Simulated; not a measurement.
# Si₂F₆: a spread of methods and bases, part 2 of 2

Gaussian basis; the settings change from run to run.

### Step 7. PBE0/6-31G

Options: coordinates scaled by 1.12, density fitting with cc-pVTZ-jkfit, high accuracy, the search for lower states set to off.

File in.yaml:

```yaml
crystal:
  periodic: [false, false, false]
  atoms:
    - {symbol: F, position_ang: [0.416959, -2.064494, 1.420140]}
    - {symbol: Si, position_ang: [0.896518, -0.957979, 0.134179]}
    - {symbol: F, position_ang: [1.060289, -1.881493, -1.358584]}
    - {symbol: F, position_ang: [2.472778, -0.282838, 0.543602]}
    - {symbol: Si, position_ang: [-0.870734, 0.941918, -0.149932]}
    - {symbol: F, position_ang: [-1.044059, 1.856896, 1.347007]}
    - {symbol: F, position_ang: [-0.384292, 2.056014, -1.426728]}
    - {symbol: F, position_ang: [-2.444082, 0.268026, -0.572402]}
basis:
  gaussian: {orbitals: 6-31G, fitting: {mean_field: cc-pVTZ-jkfit}}
hamiltonian: {xc: {name: PBE0}}
accuracy: high
scf: {lower_state_search: off}
```

On the command line:

```bash
$ dft run in.yaml --threads 2 --pin off --events-out ev --progress --plain --max-ram 22528MiB --backend cpu
```

Log, cut to the lines that bear on the results:

```text
Functional definition: PBE0
  name "PBE0"
  cite "Adamo & Barone, J. Chem. Phys. 110, 6158 (1999) doi:10.1063/1.478522"
  cite "Perdew, Burke & Ernzerhof, Phys. Rev. Lett. 77, 3865 (1996) doi:10.1103/PhysRevLett.77.3865"
  parent pbe
[...]
716 factors; integrals over basis functions are off by at most 6.1e-3 eV
[...]
mean field -32034.54710587 eV, -1177.2478923446 hartree, gradient 4.3e-8 eV, S^2 0.000000; 0 other end points of the search recorded, 0 dependent functions left out
reference -32034.54710926 eV, -1177.2478924692 hartree; 41, 41 occupied and 39, 39 virtual orbitals, 716 factors
Total energy: -32034.54710926 eV, -1177.2478924692 hartree
Checks for a lower state left out: stability, starts, cluster_reference, orbital_swaps, neighbouring_geometries, increment
```

Run time: 1.3 s. Hardware: 2 threads of AMD EPYC 7R13, shared host.

### Step 8. wB97X-V/pcseg-2

File in.yaml:

```yaml
crystal:
  periodic: [false, false, false]
  atoms:
    - {symbol: F, position_ang: [0.372285, -1.843298, 1.267982]}
    - {symbol: Si, position_ang: [0.800462, -0.855339, 0.119803]}
    - {symbol: F, position_ang: [0.946687, -1.679905, -1.213021]}
    - {symbol: F, position_ang: [2.207837, -0.252534, 0.485359]}
    - {symbol: Si, position_ang: [-0.777441, 0.840998, -0.133868]}
    - {symbol: F, position_ang: [-0.932196, 1.657943, 1.202685]}
    - {symbol: F, position_ang: [-0.343118, 1.835727, -1.273865]}
    - {symbol: F, position_ang: [-2.182216, 0.239309, -0.511074]}
basis:
  gaussian: {orbitals: pcseg-2}
hamiltonian: {xc: {name: wB97X-V}}
output: {forces: true}
```

Launched as before.

Log, cut to the lines that bear on the results:

```text
Functional definition: wB97X-V
  name "wB97X-V"
  cite "Mardirossian & Head-Gordon, Phys. Chem. Chem. Phys. 16, 9904 (2014) doi:10.1039/C3CP54374A"
  cite "Becke, J. Chem. Phys. 107, 8554 (1997) doi:10.1063/1.475007"
  cite "Vydrov & Van Voorhis, J. Chem. Phys. 133, 244103 (2010) doi:10.1063/1.3521275"
[...]
      + integral(e_c_pw_opposite_spin*poly(b97_u_opposite, cos0, cos1)) + vv10(b, c)
1446 factors; their error is unknown
252 factors; integrals over basis functions are off by at most 5.8e-6 eV
[...]
mean field -32067.61373286 eV, -1178.4630684733 hartree, gradient 1.2e-5 eV, S^2 0.000000; 0 other end points of the search recorded, 0 dependent functions left out
[...]
reference -32067.61373100 eV, -1178.4630684050 hartree; 41, 41 occupied and 207, 207 virtual orbitals, 1446 factors
Total energy: -32067.61373100 eV, -1178.4630684050 hartree
Atom 0 at     0.372285    -1.843298     1.267982 Å, force    -0.022618    -0.048800     0.057755 eV/Å
Atom 1 at     0.800462    -0.855339     0.119803 Å, force    -0.035375     0.037520    -0.005645 eV/Å
Atom 2 at     0.946687    -1.679905    -1.213021 Å, force     0.006652    -0.040477    -0.067638 eV/Å
Atom 3 at     2.207837    -0.252534     0.485359 Å, force     0.070223     0.031353     0.018456 eV/Å
Atom 4 at    -0.777441     0.840998    -0.133868 Å, force     0.035316    -0.037347     0.006182 eV/Å
Atom 5 at    -0.932196     1.657943     1.202685 Å, force    -0.006800     0.040331     0.067769 eV/Å
Atom 6 at    -0.343118     1.835727    -1.273865 Å, force     0.022475     0.048833    -0.057755 eV/Å
Atom 7 at    -2.182216     0.239309    -0.511074 Å, force    -0.069872    -0.031415    -0.019124 eV/Å
Dipole moment:    -0.000049    -0.000075    -0.000090 e Å
```

It took 14 s on 2 threads of AMD EPYC 7R13, shared host; peak memory 1 GiB.

Largest force 0.079 eV/Å, dipole 0.00 D.

### Step 9. revPBE/def2-TZVPP

Set apart from the defaults: atoms shaken by 0.03 Å.

File in.yaml:

```yaml
crystal:
  periodic: [false, false, false]
  atoms:
    - {symbol: F, position_ang: [0.297828, -1.842752, 1.282146]}
    - {symbol: Si, position_ang: [0.850403, -0.826376, 0.179994]}
    - {symbol: F, position_ang: [0.919974, -1.704029, -1.255308]}
    - {symbol: F, position_ang: [2.192186, -0.297986, 0.506426]}
    - {symbol: Si, position_ang: [-0.780501, 0.841733, -0.102118]}
    - {symbol: F, position_ang: [-0.930948, 1.645829, 1.196963]}
    - {symbol: F, position_ang: [-0.332135, 1.850126, -1.266233]}
    - {symbol: F, position_ang: [-2.162652, 0.272936, -0.460688]}
basis:
  gaussian: {orbitals: def2-TZVPP}
hamiltonian: {xc: {name: revPBE}}
```

Launched as before.

Log:

```text
Functional definition: revPBE
  name "revPBE"
  cite "Zhang & Yang, Phys. Rev. Lett. 80, 890 (1998) doi:10.1103/PhysRevLett.80.890"
  cite "Perdew, Burke & Ernzerhof, Phys. Rev. Lett. 77, 3865 (1996) doi:10.1103/PhysRevLett.77.3865"
  parameter kappa = 1.245
  parameter beta = 0.06672455060314922
  exchange = pbe_x(kappa = kappa, mu = beta*pi^2/3)
  correlation = pbe_c(beta = beta)
1512 factors; their error is unknown
mean field evaluation 1: about -32057.5529 eV, gradient 8.0e1 eV
mean field evaluation 2: about -32030.3016 eV, gradient 1.6e2 eV
mean field evaluation 4: about -32065.5867 eV, gradient 6.5e0 eV
mean field evaluation 8: about -32065.6438 eV, gradient 2.1e-1 eV
mean field evaluation 16: about -32065.6099 eV, gradient 1.4e-4 eV
mean field -32065.60992009 eV, -1178.3894297124 hartree, gradient 3.6e-5 eV, S^2 0.000000; 0 other end points of the search recorded, 0 dependent functions left out
reference -32065.60996568 eV, -1178.3894313876 hartree; 41, 41 occupied and 229, 229 virtual orbitals, 1512 factors
Total energy: -32065.60996568 eV, -1178.3894313876 hartree
```

It took 3.3 s on 2 threads of AMD EPYC 7R13, shared host; peak memory 0.43 GiB.

### Step 10. SVWN5/6-31G*

This run has a point charge of 1.00 e beside it, the search for lower states set to full.

File in.yaml:

```yaml
crystal:
  periodic: [false, false, false]
  atoms:
    - {symbol: F, position_ang: [0.372285, -1.843298, 1.267982]}
    - {symbol: Si, position_ang: [0.800462, -0.855339, 0.119803]}
    - {symbol: F, position_ang: [0.946687, -1.679905, -1.213021]}
    - {symbol: F, position_ang: [2.207837, -0.252534, 0.485359]}
    - {symbol: Si, position_ang: [-0.777441, 0.840998, -0.133868]}
    - {symbol: F, position_ang: [-0.932196, 1.657943, 1.202685]}
    - {symbol: F, position_ang: [-0.343118, 1.835727, -1.273865]}
    - {symbol: F, position_ang: [-2.182216, 0.239309, -0.511074]}
basis:
  gaussian: {orbitals: "6-31G*", point_charges: [{charge: 1.00, position_ang: [6.612, -0.151, -0.878]}]}
hamiltonian: {xc: {name: SVWN5}}
scf: {lower_state_search: full}
output: {forces: true}
```

Same command.

Log, cut to the lines that bear on the results:

```text
Functional definition: SVWN5
  name "SVWN5"
  cite "Dirac, Proc. Camb. Phil. Soc. 26, 376 (1930) doi:10.1017/S0305004100016108"
  cite "Slater, Phys. Rev. 81, 385 (1951) doi:10.1103/PhysRev.81.385"
  cite "Vosko, Wilk & Nusair, Can. J. Phys. 58, 1200 (1980) doi:10.1139/p80-159"
[...]
1164 factors; their error is unknown
[...]
mean field -31900.23590506 eV, -1172.3120467545 hartree, gradient 7.9e-5 eV, S^2 0.000000; 0 other end points of the search recorded, 0 dependent functions left out
[...]
reference -31900.23594591 eV, -1172.3120482557 hartree; 41, 41 occupied and 87, 87 virtual orbitals, 1164 factors
Total energy: -31900.23594591 eV, -1172.3120482557 hartree
Atom 0 at     0.372285    -1.843298     1.267982 Å, force     0.000060    -0.264800     0.311626 eV/Å
Atom 1 at     0.800462    -0.855339     0.119803 Å, force    -1.354842     0.551631    -0.029933 eV/Å
Atom 2 at     0.946687    -1.679905    -1.213021 Å, force     0.223887    -0.271654    -0.459640 eV/Å
Atom 3 at     2.207837    -0.252534     0.485359 Å, force     0.903106     0.246584     0.122604 eV/Å
Atom 4 at    -0.777441     0.840998    -0.133868 Å, force     0.209298    -0.488046     0.123766 eV/Å
Atom 5 at    -0.932196     1.657943     1.202685 Å, force     0.057214     0.179540     0.380007 eV/Å
Atom 6 at    -0.343118     1.835727    -1.273865 Å, force     0.246067     0.269809    -0.365070 eV/Å
Atom 7 at    -2.182216     0.239309    -0.511074 Å, force    -0.260114    -0.221034    -0.094974 eV/Å
Dipole moment:    -0.136373     0.007908     0.013007 e Å
```

It took 1.2 s on 2 threads of AMD EPYC 7R13, shared host.

Largest force 1.463 eV/Å, dipole 0.66 D.

### Step 11. All runs side by side

```csv
level,charge,multiplicity,geometry,functions,energy (eV),time
SVWN5/def2-mTZVP,0,1,shaken,158,-31894.287,1.3 s
wB97X/STO-3G,0,3,shaken,48,-31627.696,66 s
B3LYP5/def2-TZVPD,1,2,relaxed,326,-32055.557,11 s
revPBE/cc-pVDZ,1,2,shaken,120,-32044.446,4.4 s
PBE0/def2-TZVP,0,1,relaxed,260,-32096.731,7.5 s
PBE0/6-31G,0,1,scaled,80,-32034.547,1.3 s
wB97X-V/pcseg-2,0,1,relaxed,248,-32067.614,14 s
revPBE/def2-TZVPP,0,1,shaken,270,-32065.610,3.3 s
SVWN5/6-31G*,0,1,"relaxed, point charge",128,-31900.236,1.2 s
```

### Step 12. Results

What follows sums up all 2 parts.

```
                                         quantity                value
                                             runs                    9
                                         quickest  SVWN5/6-31G*, 1.2 s
                                          slowest   wB97X/STO-3G, 66 s
spread of total energies, same state and geometry              29.1 eV
                  dipole, same state and geometry       0.00 to 0.00 D
```

What this shows: Run time spans a factor of 54, from SVWN5/6-31G* to wB97X/STO-3G. The jobs differ in tasks and options as well as level. Some of these runs are scalar-relativistic and others not, which shifts the totals of all-electron atoms past neon by eV; core potentials, where a basis has them, take the core out of the total altogether. At the PBE0-D4/def2-TZVP geometry and in the same state, runs without warnings or point charges leave forces up to 0.08 eV/Å (wB97X-V/pcseg-2).
